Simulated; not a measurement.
# Ti2O: shifting one sublattice, part 2 of 2

This session takes Ti2O and sets out to measure how stiffly every Ti atom is held.

DFT r2SCAN+U, scalar-relativistic, plane waves, PAW.

### 5 At x = 0.225 Å

Contents of input.yaml:

```yaml
crystal:
  lattice:
    - [2.9688146634, 0.0, 0.0]
    - [-1.4844073317, 2.5710689176, 0.0]
    - [0.0, 0.0, 4.8887403664]
  atoms:
    - { symbol: Ti, position: [0.7511969993, 0.3952138316, 0.2707615601] }
    - { symbol: Ti, position: [0.417863666, 0.728547165, 0.7292384399] }
    - { symbol: O, position: [0.0, 0.0, 0.0] }
basis:
  ecutwfc: 500
kpoints:
  mp_grid: { grid: [18, 18, 10] }
hamiltonian:
  xc: r2scan
  hubbard: { sites: [{ species: Ti, l: d, u_eff: 4.0 }] }
scf:
  occupations: { method: gaussian, width: 0.15 }
output:
  forces: true
  stress: true
  eigenvalues: true
```

Started as:

```sh
$ dft run input.yaml --threads 1 --pin off --max-ram 2560MiB --backend cpu --events-out ev --progress --plain --runs-dir out
```

Standard output:

```text
Warning: RAYON_NUM_THREADS=1 ignored (pool sized by the plan → 1); use --threads N
Ti: projections on atomic orbitals take those of the free atom [Ne] 3s2 3p6 3d2 4s2, of charge +0.00 (hamiltonian.pseudopotentials.projection_atoms); the dataset's partial waves leave at most 4.1e-7 of an orbital's norm unspanned inside its sphere
O: projections on atomic orbitals take those of the free atom [He] 2s2 2p4, of charge +0.00 (hamiltonian.pseudopotentials.projection_atoms); the dataset's partial waves leave at most 1.9e-8 of an orbital's norm unspanned inside its sphere
Engine: dft, x86_64-unknown-linux-gnu
Pseudopotentials: kind: paw
Pseudopotential: Ti, paw, valence charge 12, recommended cutoff 500 eV (meta_gga), Ti.paw
Pseudopotential: O, paw, valence charge 6, recommended cutoff 500 eV (meta_gga), O.paw
Functional definition: r2SCAN
  parameter k0 = 0.174
  parameter k1 = 0.065
  parameter a1 = 4.9479
  exchange = r2scan_x(k0 = k0, k1 = k1, a1 = a1)
  correlation = r2scan_c
Crystal: 3 atoms, lattice volume = 37.316 Å³
Basis set: ecut = 500 eV, 965 PW (Γ), exchange–correlation on 96×96×144 points (64 copies of the dense FFT grid, shifted against one another)
Bands: 19, of which v1, the nominal top of the filled ones, is band 15 counted from 1 (14 counted from 0)
Symmetry: 1 space group operations
Space group: P1 (ITA 1), of the structure as read, at distance tolerance 3.3e-5 Å
k-points: 1624 of 3240 (time reversal used)
Non-local potential: Ti, projectors of the file, l = 0: 3, l = 1: 2, l = 2: 3, l = 3: 1
Non-local potential: O, projectors of the file, l = 0: 2, l = 1: 2, l = 2: 1
PAW form: soft (Blöchl's): semilocal exchange-correlation on the pseudo side does not see the compensation charge
PAW frozen core: Ti, regenerated for the run's functional (the file was generated under x = pbe(κ = 0.804, μ = 0.2195149727645171), c = pbe(β = 0.06672455060314922))
PAW frozen core: O, regenerated for the run's functional (the file was generated under x = pbe(κ = 0.804, μ = 0.2195149727645171), c = pbe(β = 0.06672455060314922))
PAW one-centre angular grid: Ti, 590 points (default); XC on 160 Gauss nodes
PAW one-centre angular grid: O, 302 points (default); XC on 160 Gauss nodes
Initial density: superposition of atomic densities (chi_scale 0.1, normalization cell, long waves of neutral atoms under a Hubbard term (reshape's long-wave potential 0.16 eV rms, cloud 2.26 Å wide))
Initial wavefunctions: pseudopotential atomic-orbital guess
Functional: x = r2scan, c = r2scan; τ floored in thin density (d = 2e-4 eV/Å³)
SCF iter   1: F=—  HF=-5574.729375 eV  |F-HF|=—  |Δ(HF+E_count)|=         —  Δρ=1.19e-1  dr2=1.22e1  dr2_τ=8.91e-2  ethr=3.10e-3  ⟨swp⟩=4.2  Hψ=116910  notcnv=0
preconditioner: auto → Kerker (q_TF=auto, 2.631 Å⁻¹)  [metal: Δε(μ)=0.003 eV  Ē_g=7.710 eV  σ=0.150 eV  W_gap=0.01  n_scr=10 (ndim 8)  ℏωp=22.7 eV  f_vac=0.000  D(μ)=0.84/eV (n_scr^D=2)]
SCF iter   2: F=—  HF=-5573.154611 eV  |F-HF|=—  |Δ(HF+E_count)|=    1.57e0  Δρ=5.04e-2  dr2=3.70e0  dr2_τ=1.13e-1  ethr=3.10e-3  ⟨swp⟩=2.1  Hψ=61911  notcnv=0
SCF iter   3: F=—  HF=-5572.774848 eV  |F-HF|=—  |Δ(HF+E_count)|=   3.80e-1  Δρ=3.06e-2  dr2=1.43e0  dr2_τ=4.75e-2  ethr=3.10e-3  ⟨swp⟩=2.0  Hψ=61713  notcnv=0
SCF iter   4: F=—  HF=-5572.504469 eV  |F-HF|=—  |Δ(HF+E_count)|=   2.70e-1  Δρ=1.00e-2  dr2=7.82e-2  dr2_τ=4.25e-3  ethr=3.10e-3  ⟨swp⟩=2.7  Hψ=48846  notcnv=0
SCF iter   5: F=—  HF=-5572.511423 eV  |F-HF|=—  |Δ(HF+E_count)|=   6.95e-3  Δρ=4.92e-3  dr2=5.42e-3  dr2_τ=5.98e-4  ethr=2.61e-4  ⟨swp⟩=2.0  Hψ=54328  notcnv=0
SCF iter   6: F=—  HF=-5572.520609 eV  |F-HF|=—  |Δ(HF+E_count)|=   9.19e-3  Δρ=2.65e-3  dr2=1.42e-3  dr2_τ=6.27e-5  ethr=1.81e-5  ⟨swp⟩=2.7  Hψ=54845  notcnv=0
SCF iter   7: F=—  HF=-5572.526091 eV  |F-HF|=—  |Δ(HF+E_count)|=   5.48e-3  Δρ=2.25e-3  dr2=1.03e-3  dr2_τ=5.46e-5  ethr=4.73e-6  ⟨swp⟩=2.2  Hψ=57117  notcnv=0
SCF iter   8: F=—  HF=-5572.529153 eV  |F-HF|=—  |Δ(HF+E_count)|=   3.06e-3  Δρ=2.05e-3  dr2=1.28e-3  dr2_τ=5.00e-5  ethr=3.45e-6  ⟨swp⟩=2.0  Hψ=56542  notcnv=0
SCF iter   9: F=—  HF=-5572.533161 eV  |F-HF|=—  |Δ(HF+E_count)|=   4.01e-3  Δρ=1.65e-3  dr2=1.14e-3  dr2_τ=4.15e-5  ethr=3.45e-6  ⟨swp⟩=2.4  Hψ=58368  notcnv=0
SCF iter  10: F=—  HF=-5572.534789 eV  |F-HF|=—  |Δ(HF+E_count)|=   1.63e-3  Δρ=8.76e-4  dr2=2.40e-4  dr2_τ=4.43e-6  ethr=3.45e-6  ⟨swp⟩=2.1  Hψ=58526  notcnv=0
SCF iter  11: F=—  HF=-5572.535321 eV  |F-HF|=—  |Δ(HF+E_count)|=   5.32e-4  Δρ=4.52e-4  dr2=4.93e-5  dr2_τ=3.76e-6  ethr=7.98e-7  ⟨swp⟩=2.2  Hψ=58377  notcnv=0
SCF iter  12: F=—  HF=-5572.535413 eV  |F-HF|=—  |Δ(HF+E_count)|=   9.17e-5  Δρ=2.87e-4  dr2=1.87e-5  dr2_τ=2.18e-6  ethr=1.64e-7  ⟨swp⟩=2.0  Hψ=57735  notcnv=0
SCF iter  13: F=—  HF=-5572.535442 eV  |F-HF|=—  |Δ(HF+E_count)|=   2.95e-5  Δρ=1.39e-4  dr2=3.50e-6  dr2_τ=2.96e-7  ethr=6.22e-8  ⟨swp⟩=2.1  Hψ=54171  notcnv=0
SCF iter  14: F=—  HF=-5572.535462 eV  |F-HF|=—  |Δ(HF+E_count)|=   1.97e-5  Δρ=1.15e-4  dr2=3.63e-6  dr2_τ=2.85e-7  ethr=1.17e-8  ⟨swp⟩=2.7  Hψ=58634  notcnv=0
SCF iter  15: F=—  HF=-5572.535466 eV  |F-HF|=—  |Δ(HF+E_count)|=   4.13e-6  Δρ=6.85e-5  dr2=9.57e-7  dr2_τ=8.43e-8  ethr=1.17e-8  ⟨swp⟩=2.0  Hψ=55912  notcnv=0
SCF iter  16: F=—  HF=-5572.535469 eV  |F-HF|=—  |Δ(HF+E_count)|=   2.90e-6  Δρ=4.40e-5  dr2=4.26e-7  dr2_τ=2.30e-8  ethr=3.19e-9  ⟨swp⟩=2.1  Hψ=56026  notcnv=0
SCF iter  17: F=—  HF=-5572.535470 eV  |F-HF|=—  |Δ(HF+E_count)|=   1.46e-6  Δρ=3.66e-5  dr2=4.37e-7  dr2_τ=1.78e-8  ethr=1.42e-9  ⟨swp⟩=2.1  Hψ=55847  notcnv=0
SCF iter  18: F=—  HF=-5572.535472 eV  |F-HF|=—  |Δ(HF+E_count)|=   1.44e-6  Δρ=2.59e-5  dr2=2.23e-7  dr2_τ=1.13e-8  ethr=1.42e-9  ⟨swp⟩=2.4  Hψ=56461  notcnv=0
SCF iter  19: F=-5572.535472 eV  HF=-5572.535472 eV  |F-HF|=1.83e-8  |Δ(HF+E_count)|=   4.39e-7  Δρ=1.32e-5  dr2=5.07e-8  dr2_τ=1.93e-9  ethr=3.33e-10  ⟨swp⟩=4.9  Hψ=156852  notcnv=0
SCF 1 converged in 19 iterations: F = -5572.535472 eV  dr2 = 5.07e-8
SCF converged after 19 iterations
Free energy (F): -5572.535472 eV
Harris-Foulkes:  -5572.535472 eV  (|F-HF|=1.83e-8)
Internal energy: -5572.526184 eV  (E = F + TS)
E sigma→0 (E₀):  -5572.530828 eV
Entropy (-TS):   -0.009288 eV (-3.096 meV/atom)
Fermi energy:    15.602862 eV
--- Per-component energies (eV) ---
  E_band       = -301.303606
  E_kinetic    = 724.092957
  E_local      = -1781.151411  (includes V_loc(G=0)·N_el)
  E_nonlocal   = 60.283575
  E_hartree    = 717.899643
  E_xc         = -261.344094
  E_vxc        = -373.714842  (∫ρ·V_xc dr)
  E_hubbard    = 7.533304  (on-site DFT+U / exact-exchange correction)
  E_vhub       = 4.043095  (the Hubbard potential's part of the band-sum identity)
  E_paw        = -2272.617192  (= ΣΔE_a)
  E_vpaw       = -395.431274  (= ΣTr[D̂ρ^β])
  E_aug_tail   = 0.001218  (compensation charges beyond the density's cutoff)
  E_vtau       = 24.773159  (kinetic-family band-sum trace: ∫τ·v_τ [+ j·A + Jᵃ·Aᵃ] dr)
  E_ewald      = -2766.685329
  E_core_change = -0.538855  (= ΣΔE_core)
  E_smearing   = -0.009288  (= −TS)
  E_closure    = -0.000000  (closes the sum)
  Σ components = -5572.535472   (vs F -5572.535472, Δ=0.00e0)
--- Forces (eV/Å), atoms counted from 1 ---
  atom   1  Ti    -0.40298040    -0.54793914     0.20061012
  atom   2  Ti    -0.65514383    -0.51658606    -0.24168892
  atom   3  O      1.05812493     1.06455879     0.04130300
  max |Σ_I F_I| component: 2.24e-4 eV/Å
--- Stress (GPa, compression-positive) ---
        4.966132       3.271596       1.052854
        3.271611       4.668458      -0.104172
        1.052831      -0.104160       7.175333
  P = ⅓ Tr σ = 5.6033 GPa (56.033 kbar)
--- Band table (eV; the first three rows and the last of 1624) ---
  k-point 0: bands = ["-44.9521", "-44.8306", "-20.4794", "-20.0081", "-19.9843", "-19.7792", "-19.7353", "-19.7139", "-7.0457", "7.3512", "9.2021", "9.2190", "10.7780", "14.4126", "15.4619", "16.2048", "16.3921", "16.6789", "16.7694"]
  k-point 1: bands = ["-44.9500", "-44.8331", "-20.4645", "-20.0094", "-19.9840", "-19.7926", "-19.7369", "-19.7144", "-7.0407", "7.2875", "9.1978", "9.2162", "10.9169", "14.3576", "15.4466", "16.1737", "16.3863", "16.7427", "16.8438"]
  k-point 2: bands = ["-44.9441", "-44.8400", "-20.4215", "-20.0148", "-19.9832", "-19.8317", "-19.7394", "-19.7155", "-7.0276", "7.1354", "9.1866", "9.2075", "11.2889", "14.1978", "15.4117", "16.0938", "16.4079", "16.9027", "17.0309"]
  k-point 1623: bands = ["-44.8253", "-44.8078", "-20.5032", "-20.3911", "-20.0596", "-19.9397", "-19.8938", "-19.8557", "-6.5055", "6.8278", "8.1178", "8.8342", "13.8608", "14.1815", "14.7849", "15.2438", "17.0380", "18.0933", "18.3603"]
Occupation matrices written to <dir>
```

Run time: 4 min. Hardware: 1 thread of Intel Xeon Platinum 8559C (Emerald Rapids), shared host; peak memory 2.7 GiB.

### 6 x = -0.150 Å

input.yaml, as its differences from that of step 5:

```diff
@@ -6,4 +6,4 @@
   atoms:
-    - { symbol: Ti, position: [0.7511969993, 0.3952138316, 0.2707615601] }
-    - { symbol: Ti, position: [0.417863666, 0.728547165, 0.7292384399] }
+    - { symbol: Ti, position: [0.6103131116, 0.2920796678, 0.2707615601] }
+    - { symbol: Ti, position: [0.2769797782, 0.6254130011, 0.7292384399] }
     - { symbol: O, position: [0.0, 0.0, 0.0] }
```

Started as:

```sh
$ dft run input.yaml --threads 1 --pin off --max-ram 2560MiB --backend cpu --events-out ev --progress --plain --runs-dir out
```

Standard output:

```text
Warning: RAYON_NUM_THREADS=1 ignored (pool sized by the plan → 1); use --threads N
Ti: projections on atomic orbitals take those of the free atom [Ne] 3s2 3p6 3d2 4s2, of charge +0.00 (hamiltonian.pseudopotentials.projection_atoms); the dataset's partial waves leave at most 4.1e-7 of an orbital's norm unspanned inside its sphere
O: projections on atomic orbitals take those of the free atom [He] 2s2 2p4, of charge +0.00 (hamiltonian.pseudopotentials.projection_atoms); the dataset's partial waves leave at most 1.9e-8 of an orbital's norm unspanned inside its sphere
[... 10 set-up lines as earlier in the session ...]
Crystal: 3 atoms, lattice volume = 37.316 Å³
Basis set: ecut = 500 eV, 965 PW (Γ), exchange–correlation on 96×96×144 points (64 copies of the dense FFT grid, shifted against one another)
Bands: 19, of which v1, the nominal top of the filled ones, is band 15 counted from 1 (14 counted from 0)
[... 2 set-up lines as earlier in the session ...]
k-points: 1624 of 3240 (time reversal used)
[... 10 set-up lines as earlier in the session ...]
SCF iter   1: F=—  HF=-5574.867409 eV  |F-HF|=—  |Δ(HF+E_count)|=         —  Δρ=1.21e-1  dr2=1.24e1  dr2_τ=9.36e-2  ethr=3.10e-3  ⟨swp⟩=4.3  Hψ=117096  notcnv=0
preconditioner: auto → Kerker (q_TF=auto, 2.631 Å⁻¹)  [metal: Δε(μ)=0.001 eV  Ē_g=7.691 eV  σ=0.150 eV  W_gap=0.00  n_scr=10 (ndim 8)  ℏωp=22.7 eV  f_vac=0.000  D(μ)=0.80/eV (n_scr^D=2)]
SCF iter   2: F=—  HF=-5573.259125 eV  |F-HF|=—  |Δ(HF+E_count)|=    1.61e0  Δρ=5.03e-2  dr2=3.67e0  dr2_τ=1.18e-1  ethr=3.10e-3  ⟨swp⟩=2.1  Hψ=62006  notcnv=0
SCF iter   3: F=—  HF=-5572.886276 eV  |F-HF|=—  |Δ(HF+E_count)|=   3.73e-1  Δρ=3.04e-2  dr2=1.44e0  dr2_τ=4.61e-2  ethr=3.10e-3  ⟨swp⟩=2.0  Hψ=61662  notcnv=0
SCF iter   4: F=—  HF=-5572.610270 eV  |F-HF|=—  |Δ(HF+E_count)|=   2.76e-1  Δρ=9.70e-3  dr2=7.83e-2  dr2_τ=4.26e-3  ethr=3.10e-3  ⟨swp⟩=2.7  Hψ=48589  notcnv=0
SCF iter   5: F=—  HF=-5572.613070 eV  |F-HF|=—  |Δ(HF+E_count)|=   2.80e-3  Δρ=4.46e-3  dr2=4.77e-3  dr2_τ=5.57e-4  ethr=2.61e-4  ⟨swp⟩=2.0  Hψ=53205  notcnv=0
SCF iter   6: F=—  HF=-5572.619145 eV  |F-HF|=—  |Δ(HF+E_count)|=   6.07e-3  Δρ=2.00e-3  dr2=8.80e-4  dr2_τ=4.32e-5  ethr=1.59e-5  ⟨swp⟩=3.0  Hψ=56797  notcnv=0
SCF iter   7: F=—  HF=-5572.621741 eV  |F-HF|=—  |Δ(HF+E_count)|=   2.60e-3  Δρ=1.55e-3  dr2=5.05e-4  dr2_τ=3.24e-5  ethr=2.93e-6  ⟨swp⟩=2.1  Hψ=55927  notcnv=0
SCF iter   8: F=—  HF=-5572.622998 eV  |F-HF|=—  |Δ(HF+E_count)|=   1.26e-3  Δρ=1.36e-3  dr2=6.06e-4  dr2_τ=2.35e-5  ethr=1.68e-6  ⟨swp⟩=2.0  Hψ=55534  notcnv=0
SCF iter   9: F=—  HF=-5572.624079 eV  |F-HF|=—  |Δ(HF+E_count)|=   1.08e-3  Δρ=1.20e-3  dr2=5.63e-4  dr2_τ=2.24e-5  ethr=1.68e-6  ⟨swp⟩=2.0  Hψ=55764  notcnv=0
SCF iter  10: F=—  HF=-5572.624984 eV  |F-HF|=—  |Δ(HF+E_count)|=   9.05e-4  Δρ=7.65e-4  dr2=1.30e-4  dr2_τ=2.19e-6  ethr=1.68e-6  ⟨swp⟩=2.0  Hψ=55882  notcnv=0
SCF iter  11: F=—  HF=-5572.626054 eV  |F-HF|=—  |Δ(HF+E_count)|=   1.07e-3  Δρ=5.62e-4  dr2=8.53e-5  dr2_τ=5.88e-6  ethr=4.35e-7  ⟨swp⟩=3.0  Hψ=63513  notcnv=0
SCF iter  12: F=—  HF=-5572.626232 eV  |F-HF|=—  |Δ(HF+E_count)|=   1.78e-4  Δρ=3.15e-4  dr2=2.34e-5  dr2_τ=2.27e-6  ethr=2.84e-7  ⟨swp⟩=2.6  Hψ=59624  notcnv=0
SCF iter  13: F=—  HF=-5572.626274 eV  |F-HF|=—  |Δ(HF+E_count)|=   4.18e-5  Δρ=1.90e-4  dr2=7.43e-6  dr2_τ=7.52e-7  ethr=7.81e-8  ⟨swp⟩=2.6  Hψ=61301  notcnv=0
SCF iter  14: F=—  HF=-5572.626290 eV  |F-HF|=—  |Δ(HF+E_count)|=   1.61e-5  Δρ=1.19e-4  dr2=2.54e-6  dr2_τ=3.62e-7  ethr=2.48e-8  ⟨swp⟩=2.1  Hψ=54020  notcnv=0
SCF iter  15: F=—  HF=-5572.626298 eV  |F-HF|=—  |Δ(HF+E_count)|=   7.65e-6  Δρ=5.97e-5  dr2=7.29e-7  dr2_τ=7.57e-8  ethr=8.48e-9  ⟨swp⟩=2.4  Hψ=57144  notcnv=0
SCF iter  16: F=—  HF=-5572.626300 eV  |F-HF|=—  |Δ(HF+E_count)|=   2.49e-6  Δρ=2.81e-5  dr2=1.57e-7  dr2_τ=8.31e-9  ethr=2.43e-9  ⟨swp⟩=2.6  Hψ=57146  notcnv=0
```

Wall time 3 min (1 thread of Intel Xeon Platinum 8559C (Emerald Rapids), shared host).

Time ran out before the run ended; nothing from it is used below.

### 7 Results of the scan

```
       point  energy above the reference (meV/cell)  pressure (GPa)  largest force (eV/Å)
x = -0.300 Å                                  298.6             8.7                  2.12
 x = 0.225 Å                                  163.1             5.6                  1.50
```

### 8 What came out

The summary covers parts 1 to 2.

| quantity | value |
| --- | --- |
| points finished | 2 |
| costliest of them | 298.6 meV/cell at x = -0.300 Å |

In words: These few points are not enough to trace the curve. Spin polarisation is off in the runs that give these values; a magnetic solution could lie lower.
